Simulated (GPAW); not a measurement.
Write an ASE script for GPAW 26.7.0 that does the following.

```yaml
Task: band structure
Functional: vdW-DF2
Potentials_or_basis: GPAW PAW data sets (gpaw-data 1.2.1)
Cutoff: 800 eV
Basis: pw
k_mesh: 8 × 8 × 5
Occupations: fermi-dirac, width 0.05 eV
Spin: spin-orbit coupling, no magnetisation
Maxiter: 150
Band_path: GMKGALHA,LM,KH
Band_points: 60
spin_axis_theta_degrees: 0
spin_axis_phi_degrees: 0
Soc_after_scf: second variation
```

The structure of LiRh lies in LiRh.cif:

```cif
data_LiRh
_cell_length_a 2.65230046
_cell_length_b 2.65230046
_cell_length_c 4.32660441
_cell_angle_alpha 90.00000000
_cell_angle_beta 90.00000000
_cell_angle_gamma 120.00000000
_space_group_name_H-M_alt 'P-6m2'
_space_group_name_Hall 'P -6 2'
_space_group_IT_number 187
loop_
_space_group_symop_operation_xyz
'x,y,z'
'-x+y,-x,-z'
'-y,x-y,z'
'x,y,-z'
'-x+y,-x,z'
'-y,x-y,-z'
'-y,-x,-z'
'x,x-y,z'
'-x+y,y,-z'
'-y,-x,z'
'x,x-y,-z'
'-x+y,y,z'
loop_
_atom_site_label
_atom_site_type_symbol
_atom_site_symmetry_multiplicity
_atom_site_Wyckoff_symbol
_atom_site_fract_x
_atom_site_fract_y
_atom_site_fract_z
_atom_site_occupancy
Rh1 Rh 1 e 0.6666666667 0.3333333333 0.0000000000 1
Li1 Li 1 b 0.0000000000 0.0000000000 0.5000000000 1
```

The cell comes from a database or a generator and needn't be the stable form of this composition.

The input as run:

run.py

```python
import numpy as np
from ase.dft.bandgap import bandgap
from ase.io import read, write
from gpaw import GPAW, PW
from gpaw.spinorbit import soc_eigenstates

atoms = read('LiRh.cif')

calc = GPAW(mode=PW(800),
            xc={'name': 'vdW-DF2', 'backend': 'libvdwxc'},
            kpts={'size': (8, 8, 5), 'gamma': True},
            occupations={'name': 'fermi-dirac', 'width': 0.05},
            nbands=18,
            convergence={'density': 1e-05, 'energy': 1e-05},
            maxiter=150,
            txt='gpaw.txt')
atoms.calc = calc
energy = atoms.get_potential_energy()
forces = atoms.get_forces()
calc.write('gs.gpw')
write('result.traj', atoms)
print(f'Energy: {energy:.6f} eV')
print('Forces (eV/A):')
print(forces.round(4))
print('Fermi level:', round(calc.get_fermi_level(), 4), 'eV')
print(f'Gap: {bandgap(calc)[0]:.4f} eV, direct: {bandgap(calc, direct=True)[0]:.4f} eV')

path = atoms.cell.bandpath('GMKGALHA,LM,KH', npoints=60, eps=1e-4)
bs_calc = calc.fixed_density(kpts=path, symmetry='off', nbands=27,
                             convergence={'bands': 'CBM+6.0', 'eigenstates': 1e-6}, txt='bands.txt')
bs = bs_calc.band_structure()
bs.write('bs.json')
print(f'Gap on the path: {bandgap(bs_calc)[0]:.4f} eV')

soc = soc_eigenstates(bs_calc, theta=0, phi=0)
np.savetxt('soc_bands.dat', soc.eigenvalues(), fmt='%.4f')
mesh = soc_eigenstates('gs.gpw', theta=0, phi=0)
np.savetxt('soc_mesh.dat', mesh.eigenvalues(), fmt='%.4f')
print('Fermi level with spin-orbit coupling:', round(mesh.fermi_level, 4), 'eV')
```

Potentials or basis: GPAW PAW data sets (gpaw-data 1.2.1), pw.

Command:

```sh
$ OMP_NUM_THREADS=1 python run.py
```

It gave:

```json
{
  "Band gap along the path": "none (metal or under the smearing width)"
}
```

Caveat: spin-orbit coupling was added after a scalar SCF, so levels and gaps hold it while energy, forces, pressure and moments don't; this program's spin-orbit splittings come out too wide for heavy elements; the PAW data sets were made with another functional, which shifts forces and pressure a little.

It took 25 s on 1 thread of Intel(R) Xeon(R) Platinum 8488C (Sapphire Rapids) (shared host), peak memory 0.26 GiB.
